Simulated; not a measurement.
# C6H17GeN: one molecule under many settings

Aim: run C6H17GeN under a spread of inputs, and see what each costs and gives.

Method: the settings change from run to run; program: unnamed code, Gaussian basis.

### Step 1. The geometry

The geometry comes from an earlier relaxation with PBE0-D4 in a triple-zeta def2 set; it is a stationary point, not always the lowest conformer.

SMILES `C[CH2][GeH]([CH2]C)[N](C)C`, 25 atoms, charge 0, spin multiplicity 1.

Atoms are counted from 1 here; the program's logs count them from 0.

Bond lengths: C1–C2 1.523 Å, C1–H9 1.093 Å, C1–H10 1.093 Å, C1–H11 1.094 Å, C2–Ge3 1.961 Å, C2–H12 1.095 Å, C2–H13 1.094 Å, Ge3–C4 1.958 Å, Ge3–N6 1.853 Å, Ge3–H14 1.559 Å, C4–C5 1.523 Å, C4–H15 1.094 Å, C4–H16 1.095 Å, C5–H17 1.092 Å, C5–H18 1.093 Å, C5–H19 1.094 Å, N6–C7 1.442 Å, N6–C8 1.441 Å and more. Angles: C2–C1–H9 111.3°, C2–C1–H10 111.9°, C2–C1–H11 111.5°, H9–C1–H10 107.0°, H9–C1–H11 107.5°, H10–C1–H11 107.4°, C1–C2–Ge3 114.6°, C1–C2–H12 110.2°, C1–C2–H13 111.1°, Ge3–C2–H12 106.9°, Ge3–C2–H13 107.5°, H12–C2–H13 106.1°, C2–Ge3–C4 112.0°, C2–Ge3–N6 108.3°, C2–Ge3–H14 109.2°, C4–Ge3–N6 106.8°, C4–Ge3–H14 109.9°, N6–Ge3–H14 110.8° and more.

### Step 2. BHLYP/6-31G*

This run has unrestricted orbitals, coordinates scaled by 0.92, finite nuclei, the search for lower states set to off.

Contents of in.yaml:

```yaml
crystal:
  periodic: [false, false, false]
  atoms:
    - {symbol: C, position_ang: [-0.593349, -2.714042, 0.167163]}
    - {symbol: C, position_ang: [-0.064895, -1.677098, -0.613249]}
    - {symbol: Ge, position_ang: [-0.663058, -0.031266, -0.178314]}
    - {symbol: C, position_ang: [-0.679418, 1.077416, -1.598379]}
    - {symbol: C, position_ang: [0.595835, 1.286018, -2.139671]}
    - {symbol: N, position_ang: [0.411675, 0.643957, 0.960122]}
    - {symbol: C, position_ang: [0.125899, 1.867940, 1.385020]}
    - {symbol: C, position_ang: [0.842455, -0.133301, 1.944445]}
    - {symbol: H, position_ang: [-1.596117, -2.745786, 0.102201]}
    - {symbol: H, position_ang: [-0.365766, -2.604020, 1.140327]}
    - {symbol: H, position_ang: [-0.242461, -3.611103, -0.123818]}
    - {symbol: H, position_ang: [-0.290868, -1.823042, -1.583711]}
    - {symbol: H, position_ang: [0.940082, -1.658726, -0.559741]}
    - {symbol: H, position_ang: [-1.983839, -0.138958, 0.371097]}
    - {symbol: H, position_ang: [-1.099182, 1.949033, -1.321805]}
    - {symbol: H, position_ang: [-1.300169, 0.675402, -2.281933]}
    - {symbol: H, position_ang: [1.223997, 1.668023, -1.454479]}
    - {symbol: H, position_ang: [1.002723, 0.425525, -2.465275]}
    - {symbol: H, position_ang: [0.568070, 1.919147, -2.921153]}
    - {symbol: H, position_ang: [-0.613812, 1.892810, 2.080757]}
    - {symbol: H, position_ang: [0.942006, 2.290808, 1.803089]}
    - {symbol: H, position_ang: [-0.154977, 2.454701, 0.618497]}
    - {symbol: H, position_ang: [1.110386, -1.036047, 1.594513]}
    - {symbol: H, position_ang: [0.157569, -0.274799, 2.681541]}
    - {symbol: H, position_ang: [1.659686, 0.275051, 2.374722]}
basis:
  gaussian: {orbitals: "6-31G*", nuclear_model: gaussian}
magnetization: {spin_polarized: true, initial_magnetization: 0}
hamiltonian: {xc: {name: BHLYP}}
scf: {lower_state_search: off}
```

Launch:

```
dft run in.yaml --threads 4 --pin off --events-out ev --progress --plain --max-ram 66560MiB --backend cpu
```

Standard output:

```text
Functional definition: BHLYP
  name "BHLYP"
  cite "Becke, J. Chem. Phys. 98, 1372 (1993) doi:10.1063/1.464304"
  cite "Becke, Phys. Rev. A 38, 3098 (1988) doi:10.1103/PhysRevA.38.3098"
  cite "Lee, Yang & Parr, Phys. Rev. B 37, 785 (1988) doi:10.1103/PhysRevB.37.785"
  parameter a = 0.5
  exchange = (1 - a)*b88_x + a*exact_x
  correlation = lyp_c
these checks for a lower state are left out or cut short: stability, starts, cluster_reference, orbital_swaps, neighbouring_geometries, increment
1850 factors; integrals over basis functions are off by at most 1.0e-3 eV
mean field evaluation 1: about -64477.2228 eV, gradient 5.3e1 eV
mean field evaluation 2: about -64480.2346 eV, gradient 4.6e1 eV
mean field evaluation 4: about -64489.3420 eV, gradient 2.0e0 eV
mean field evaluation 8: about -64489.4129 eV, gradient 8.9e-2 eV
mean field evaluation 16: about -64489.4129 eV, gradient 1.9e-5 eV
mean field -64489.41292603 eV, -2369.9422125375 hartree, gradient 1.9e-6 eV, S^2 0.000000; 0 other end points of the search recorded, 0 dependent functions left out
reference -64489.41310717 eV, -2369.9422191945 hartree; 46, 46 occupied and 128, 128 virtual orbitals, 1850 factors
Total energy: -64489.41310717 eV, -2369.9422191945 hartree
Checks for a lower state left out: stability, starts, cluster_reference, orbital_swaps, neighbouring_geometries, increment
```

Run time: 5.5 s. Hardware: 4 threads, shared host.

⟨S²⟩ 0.000.

### Step 3. B3LYP/pcseg-2

Options: atoms shaken by 0.08 Å, a point charge of -1.00 e beside it, the search for lower states set to off.

Contents of in.yaml:

```yaml
crystal:
  periodic: [false, false, false]
  atoms:
    - {symbol: C, position_ang: [-0.658142, -2.880197, 0.208058]}
    - {symbol: C, position_ang: [0.018033, -1.725829, -0.761016]}
    - {symbol: Ge, position_ang: [-0.788809, -0.143924, -0.128727]}
    - {symbol: C, position_ang: [-0.729952, 1.243627, -1.801616]}
    - {symbol: C, position_ang: [0.624505, 1.439798, -2.354377]}
    - {symbol: N, position_ang: [0.480992, 0.562047, 0.942122]}
    - {symbol: C, position_ang: [0.166101, 1.995371, 1.536930]}
    - {symbol: C, position_ang: [0.847709, -0.174880, 2.103011]}
    - {symbol: H, position_ang: [-1.615725, -3.001758, 0.027111]}
    - {symbol: H, position_ang: [-0.465394, -2.730476, 1.211836]}
    - {symbol: H, position_ang: [-0.298884, -4.028919, -0.287650]}
    - {symbol: H, position_ang: [-0.399608, -1.754670, -1.750840]}
    - {symbol: H, position_ang: [0.962510, -1.779538, -0.637730]}
    - {symbol: H, position_ang: [-2.206850, -0.172835, 0.379943]}
    - {symbol: H, position_ang: [-1.172105, 2.061915, -1.552872]}
    - {symbol: H, position_ang: [-1.459048, 0.810330, -2.474568]}
    - {symbol: H, position_ang: [1.117189, 1.872366, -1.611803]}
    - {symbol: H, position_ang: [1.126611, 0.427003, -2.581855]}
    - {symbol: H, position_ang: [0.575112, 2.066507, -3.113310]}
    - {symbol: H, position_ang: [-0.668909, 2.129035, 2.332932]}
    - {symbol: H, position_ang: [1.122201, 2.549536, 1.887857]}
    - {symbol: H, position_ang: [-0.101366, 2.616011, 0.759283]}
    - {symbol: H, position_ang: [1.201359, -1.152805, 1.756690]}
    - {symbol: H, position_ang: [0.107046, -0.336240, 2.904135]}
    - {symbol: H, position_ang: [1.879604, 0.395344, 2.575956]}
basis:
  gaussian: {orbitals: pcseg-2, point_charges: [{charge: -1.00, position_ang: [6.311, 0.085, 0.558]}]}
hamiltonian: {xc: {name: B3LYP}}
scf: {lower_state_search: off}
output: {forces: true}
```

Launch:

```
dft run in.yaml --threads 4 --pin off --events-out ev --progress --plain --max-ram 66560MiB --backend cuda --devices 0, --max-vram 37GiB
```

Standard output:

```text
Functional definition: B3LYP
  name "B3LYP"
  cite "Stephens, Devlin, Chabalowski & Frisch, J. Phys. Chem. 98, 11623 (1994) doi:10.1021/j100096a001"
  cite "Becke, Phys. Rev. A 38, 3098 (1988) doi:10.1103/PhysRevA.38.3098"
  cite "Lee, Yang & Parr, Phys. Rev. B 37, 785 (1988) doi:10.1103/PhysRevB.37.785"
  cite "Vosko, Wilk & Nusair, Can. J. Phys. 58, 1200 (1980) doi:10.1139/p80-159"
  parameter a0 = 0.2
  parameter ax = 0.72
  parameter ac = 0.81
  exchange = (1 - a0 - ax)*slater_x + ax*b88_x + a0*exact_x
  correlation = (1 - ac)*vwn_rpa_c + ac*lyp_c
these checks for a lower state are left out or cut short: stability, starts, cluster_reference, orbital_swaps, neighbouring_geometries, increment
2376 factors; their error is unknown
mean field evaluation 1: about -64480.1197 eV, gradient 1.1e2 eV
mean field evaluation 2: about -64434.0575 eV, gradient 1.7e2 eV
mean field evaluation 4: about -64509.1233 eV, gradient 1.7e1 eV
mean field evaluation 8: about -64509.6890 eV, gradient 3.4e-1 eV
mean field evaluation 16: about -64509.8032 eV, gradient 4.1e-4 eV
mean field -64509.80320673 eV, -2370.6915415323 hartree, gradient 3.8e-6 eV, S^2 0.000000; 0 other end points of the search recorded, 0 dependent functions left out
the calculation of the forces begins
reference -64509.80362680 eV, -2370.6915569697 hartree; 46, 46 occupied and 445, 445 virtual orbitals, 2376 factors
Total energy: -64509.80362680 eV, -2370.6915569697 hartree
Atom 0 at    -0.658142    -2.880197     0.208058 Å, force     5.410456    -2.471602    -4.962387 eV/Å
Atom 1 at     0.018033    -1.725829    -0.761016 Å, force    -8.088723    -2.123146     1.480381 eV/Å
Atom 2 at    -0.788809    -0.143924    -0.128727 Å, force     0.477672     3.129140    -2.651690 eV/Å
Atom 3 at    -0.729952     1.243627    -1.801616 Å, force     0.266126    -6.502382     0.235488 eV/Å
Atom 4 at     0.624505     1.439798    -2.354377 Å, force    -0.727810    -5.682346     0.650897 eV/Å
Atom 5 at     0.480992     0.562047     0.942122 Å, force    -0.736557     4.117391     3.326172 eV/Å
Atom 6 at     0.166101     1.995371     1.536930 Å, force     1.191108    -0.634817     0.870338 eV/Å
Atom 7 at     0.847709    -0.174880     2.103011 Å, force     4.024504    -0.102327     1.051203 eV/Å
Atom 8 at    -1.615725    -3.001758     0.027111 Å, force    -4.886315     0.098530    -0.633322 eV/Å
Atom 9 at    -0.465394    -2.730476     1.211836 Å, force     0.716206    -0.110135     1.890611 eV/Å
Atom 10 at    -0.298884    -4.028919    -0.287650 Å, force    -0.380655     3.000120     2.027654 eV/Å
Atom 11 at    -0.399608    -1.754670    -1.750840 Å, force     0.482527    -0.772442    -0.610590 eV/Å
Atom 12 at     0.962510    -1.779538    -0.637730 Å, force     6.490180    -0.011824     0.237825 eV/Å
Atom 13 at    -2.206850    -0.172835     0.379943 Å, force    -0.706023    -0.305456     0.399013 eV/Å
Atom 14 at    -1.172105     2.061915    -1.552872 Å, force    -2.442489     5.393752     1.974777 eV/Å
Atom 15 at    -1.459048     0.810330    -2.474568 Å, force    -0.017898    -0.474118    -0.624130 eV/Å
Atom 16 at     1.117189     1.872366    -1.611803 Å, force     2.888271     1.789280     2.952429 eV/Å
Atom 17 at     1.126611     0.427003    -2.581855 Å, force    -0.555576     1.744845    -0.018886 eV/Å
Atom 18 at     0.575112     2.066507    -3.113310 Å, force     0.198600     2.590956    -3.995803 eV/Å
Atom 19 at    -0.668909     2.129035     2.332932 Å, force     1.363403    -0.864007    -0.975186 eV/Å
Atom 20 at     1.122201     2.549536     1.887857 Å, force    -1.255440    -1.556518    -0.069585 eV/Å
Atom 21 at    -0.101366     2.616011     0.759283 Å, force    -0.976817     1.185843    -1.979569 eV/Å
Atom 22 at     1.201359    -1.152805     1.756690 Å, force     0.089187    -0.037085     0.455960 eV/Å
Atom 23 at     0.107046    -0.336240     2.904135 Å, force     0.010210     0.354726    -0.125002 eV/Å
Atom 24 at     1.879604     0.395344     2.575956 Å, force    -2.828393    -1.750217    -0.917161 eV/Å
Dipole moment:     0.134675    -0.013136     0.105865 e Å
Checks for a lower state left out: stability, starts, cluster_reference, orbital_swaps, neighbouring_geometries, increment
```

It took 15 s on 1 × H100 (card shared with other runs) with 4 threads, shared host.

Largest force 8.493 eV/Å, dipole 0.83 D.

### Step 4. PBE/cc-pVDZ

This run has coordinates scaled by 0.96, D4 dispersion.

Contents of in.yaml:

```yaml
crystal:
  periodic: [false, false, false]
  atoms:
    - {symbol: C, position_ang: [-0.619146, -2.832044, 0.174431]}
    - {symbol: C, position_ang: [-0.067717, -1.750016, -0.639912]}
    - {symbol: Ge, position_ang: [-0.691886, -0.032625, -0.186067]}
    - {symbol: C, position_ang: [-0.708958, 1.124260, -1.667873]}
    - {symbol: C, position_ang: [0.621741, 1.341932, -2.232701]}
    - {symbol: N, position_ang: [0.429574, 0.671955, 1.001866]}
    - {symbol: C, position_ang: [0.131373, 1.949155, 1.445239]}
    - {symbol: C, position_ang: [0.879083, -0.139096, 2.028986]}
    - {symbol: H, position_ang: [-1.665513, -2.865168, 0.106645]}
    - {symbol: H, position_ang: [-0.381669, -2.717239, 1.189906]}
    - {symbol: H, position_ang: [-0.253003, -3.768107, -0.129201]}
    - {symbol: H, position_ang: [-0.303515, -1.902305, -1.652568]}
    - {symbol: H, position_ang: [0.980955, -1.730844, -0.584078]}
    - {symbol: H, position_ang: [-2.070093, -0.144999, 0.387232]}
    - {symbol: H, position_ang: [-1.146973, 2.033773, -1.379275]}
    - {symbol: H, position_ang: [-1.356698, 0.704767, -2.381148]}
    - {symbol: H, position_ang: [1.277215, 1.740545, -1.517718]}
    - {symbol: H, position_ang: [1.046320, 0.444026, -2.572461]}
    - {symbol: H, position_ang: [0.592768, 2.002588, -3.048160]}
    - {symbol: H, position_ang: [-0.640500, 1.975106, 2.171225]}
    - {symbol: H, position_ang: [0.982963, 2.390408, 1.881485]}
    - {symbol: H, position_ang: [-0.161715, 2.561427, 0.645388]}
    - {symbol: H, position_ang: [1.158664, -1.081092, 1.663839]}
    - {symbol: H, position_ang: [0.164420, -0.286747, 2.798129]}
    - {symbol: H, position_ang: [1.731846, 0.287010, 2.477971]}
basis:
  gaussian: {orbitals: cc-pVDZ}
hamiltonian: {xc: {name: PBE}, dispersion: d4}
output: {forces: true}
```

Launch:

```
dft run in.yaml --threads 4 --pin off --events-out ev --progress --plain --max-ram 66560MiB --backend cpu
```

Standard output:

```text
Functional definition: PBE
  name "PBE"
  cite "Perdew, Burke & Ernzerhof, Phys. Rev. Lett. 77, 3865 (1996) doi:10.1103/PhysRevLett.77.3865"
  parent pbe
  parameter kappa = 0.804
  parameter beta = 0.06672455060314922
  exchange = pbe_x(kappa = kappa, mu = beta*pi^2/3)
  correlation = pbe_c(beta = beta)
2639 factors; their error is unknown
mean field evaluation 1: about -64456.3729 eV, gradient 1.1e2 eV
mean field evaluation 2: about -64404.3835 eV, gradient 1.8e2 eV
mean field evaluation 4: about -64485.0089 eV, gradient 1.5e1 eV
mean field evaluation 8: about -64485.4394 eV, gradient 2.6e-1 eV
mean field evaluation 16: about -64485.3745 eV, gradient 6.6e-4 eV
mean field -64485.37451993 eV, -2369.7938038508 hartree, gradient 5.8e-5 eV, S^2 0.000000; 0 other end points of the search recorded, 0 dependent functions left out
the calculation of the forces begins
reference -64485.37456288 eV, -2369.7938054289 hartree; 46, 46 occupied and 164, 164 virtual orbitals, 2639 factors
Total energy: -64486.03390984 eV, -2369.8180359828 hartree
Atom 0 at    -0.619146    -2.832044     0.174431 Å, force     0.103033     0.023509    -0.133199 eV/Å
Atom 1 at    -0.067717    -1.750016    -0.639912 Å, force    -0.307784     0.386584     0.275381 eV/Å
Atom 2 at    -0.691886    -0.032625    -0.186067 Å, force    -0.943068    -0.378659    -0.531620 eV/Å
Atom 3 at    -0.708958     1.124260    -1.667873 Å, force     0.109839    -0.286516     0.370389 eV/Å
Atom 4 at     0.621741     1.341932    -2.232701 Å, force    -0.163489     0.045375    -0.025642 eV/Å
Atom 5 at     0.429574     0.671955     1.001866 Å, force     1.066318     0.021569    -1.200494 eV/Å
Atom 6 at     0.131373     1.949155     1.445239 Å, force    -0.057606     0.327606     0.004608 eV/Å
Atom 7 at     0.879083    -0.139096     2.028986 Å, force     0.149862    -0.249622     0.152009 eV/Å
Atom 8 at    -1.665513    -2.865168     0.106645 Å, force    -2.309531    -0.139292    -0.086028 eV/Å
Atom 9 at    -0.381669    -2.717239     1.189906 Å, force     0.472313     0.177503     2.261117 eV/Å
Atom 10 at    -0.253003    -3.768107    -0.129201 Å, force     0.748845    -2.104153    -0.588384 eV/Å
Atom 11 at    -0.303515    -1.902305    -1.652568 Å, force    -0.451881    -0.290644    -2.228705 eV/Å
Atom 12 at     0.980955    -1.730844    -0.584078 Å, force     2.301866     0.084323     0.051291 eV/Å
Atom 13 at    -2.070093    -0.144999     0.387232 Å, force    -1.318949    -0.125929     0.552116 eV/Å
Atom 14 at    -1.146973     2.033773    -1.379275 Å, force    -1.036095     1.972654     0.611507 eV/Å
Atom 15 at    -1.356698     0.704767    -2.381148 Å, force    -1.477272    -0.880366    -1.515446 eV/Å
Atom 16 at     1.277215     1.740545    -1.517718 Å, force     1.526542     0.870834     1.526300 eV/Å
Atom 17 at     1.046320     0.444026    -2.572461 Å, force     1.016380    -1.937879    -0.764687 eV/Å
Atom 18 at     0.592768     2.002588    -3.048160 Å, force     0.035854     1.435287    -1.797286 eV/Å
Atom 19 at    -0.640500     1.975106     2.171225 Å, force    -1.662730     0.154946     1.594632 eV/Å
Atom 20 at     0.982963     2.390408     1.881485 Å, force     1.794369     1.078758     0.990149 eV/Å
Atom 21 at    -0.161715     2.561427     0.645388 Å, force    -0.657187     1.460416    -1.666098 eV/Å
Atom 22 at     1.158664    -1.081092     1.663839 Å, force     0.667873    -2.110175    -0.661757 eV/Å
Atom 23 at     0.164420    -0.286747     2.798129 Å, force    -1.481371    -0.366126     1.732062 eV/Å
Atom 24 at     1.731846     0.287010     2.477971 Å, force     1.873869     0.829997     1.077784 eV/Å
Dipole moment:     0.040273    -0.035685    -0.094794 e Å
```

Run time: 4.8 s. Hardware: 4 threads, shared host.

Largest force 2.328 eV/Å, dipole 0.52 D.

### Step 5. PBE/cc-pVTZ

This run has a grid of angular degree 47, finite nuclei, high accuracy.

Contents of in.yaml:

```yaml
crystal:
  periodic: [false, false, false]
  atoms:
    - {symbol: C, position_ang: [-0.644944, -2.950046, 0.181699]}
    - {symbol: C, position_ang: [-0.070539, -1.822933, -0.666575]}
    - {symbol: Ge, position_ang: [-0.720715, -0.033985, -0.193820]}
    - {symbol: C, position_ang: [-0.738498, 1.171105, -1.737368]}
    - {symbol: C, position_ang: [0.647647, 1.397846, -2.325730]}
    - {symbol: N, position_ang: [0.447473, 0.699953, 1.043611]}
    - {symbol: C, position_ang: [0.136847, 2.030370, 1.505457]}
    - {symbol: C, position_ang: [0.915712, -0.144892, 2.113528]}
    - {symbol: H, position_ang: [-1.734910, -2.984550, 0.111088]}
    - {symbol: H, position_ang: [-0.397572, -2.830457, 1.239486]}
    - {symbol: H, position_ang: [-0.263545, -3.925112, -0.134585]}
    - {symbol: H, position_ang: [-0.316161, -1.981567, -1.721425]}
    - {symbol: H, position_ang: [1.021829, -1.802963, -0.608414]}
    - {symbol: H, position_ang: [-2.156347, -0.151041, 0.403367]}
    - {symbol: H, position_ang: [-1.194763, 2.118514, -1.436744]}
    - {symbol: H, position_ang: [-1.413228, 0.734132, -2.480362]}
    - {symbol: H, position_ang: [1.330432, 1.813068, -1.580956]}
    - {symbol: H, position_ang: [1.089916, 0.462527, -2.679647]}
    - {symbol: H, position_ang: [0.617467, 2.086029, -3.175167]}
    - {symbol: H, position_ang: [-0.667187, 2.057402, 2.261693]}
    - {symbol: H, position_ang: [1.023920, 2.490009, 1.959880]}
    - {symbol: H, position_ang: [-0.168453, 2.668153, 0.672279]}
    - {symbol: H, position_ang: [1.206941, -1.126138, 1.733166]}
    - {symbol: H, position_ang: [0.171271, -0.298695, 2.914718]}
    - {symbol: H, position_ang: [1.804007, 0.298969, 2.581220]}
basis:
  gaussian: {orbitals: cc-pVTZ, final_grid: {core_spheres: 20, valence_spheres: 16, degree: 47}, nuclear_model: gaussian}
hamiltonian: {xc: {name: PBE}}
accuracy: high
```

Launch:

```
dft run in.yaml --threads 4 --pin off --events-out ev --progress --plain --max-ram 66560MiB --backend cuda --devices 0, --max-vram 37GiB
```

Standard output:

```text
Functional definition: PBE
  name "PBE"
  cite "Perdew, Burke & Ernzerhof, Phys. Rev. Lett. 77, 3865 (1996) doi:10.1103/PhysRevLett.77.3865"
  parent pbe
  parameter kappa = 0.804
  parameter beta = 0.06672455060314922
  exchange = pbe_x(kappa = kappa, mu = beta*pi^2/3)
  correlation = pbe_c(beta = beta)
9118 factors; integrals over basis functions are off by at most 6.9e-8 eV
mean field evaluation 1: about -64458.4609 eV, gradient 1.2e2 eV
mean field evaluation 2: about -64374.1260 eV, gradient 2.1e2 eV
mean field evaluation 4: about -64490.7091 eV, gradient 2.3e1 eV
mean field evaluation 8: about -64491.7264 eV, gradient 5.2e-1 eV
mean field evaluation 16: about -64491.7136 eV, gradient 6.3e-4 eV
mean field -64491.71363826 eV, -2370.0267621525 hartree, gradient 5.5e-8 eV, S^2 0.000000; 0 other end points of the search recorded, 0 dependent functions left out
reference -64491.71364390 eV, -2370.0267623598 hartree; 46, 46 occupied and 445, 445 virtual orbitals, 9118 factors
Total energy: -64491.71364390 eV, -2370.0267623598 hartree
```

Run time: 22 s. Hardware: 1 × H100 (card shared with other runs) with 4 threads, shared host; peak host memory 2.3 GiB.

[end of part 1 of 2]

Hardware for the timed runs behind this: 4 threads (processor not recorded), plus one NVIDIA H100 GPU for 2 of the runs. Some GPUs were shared with other jobs. The program was a development build.
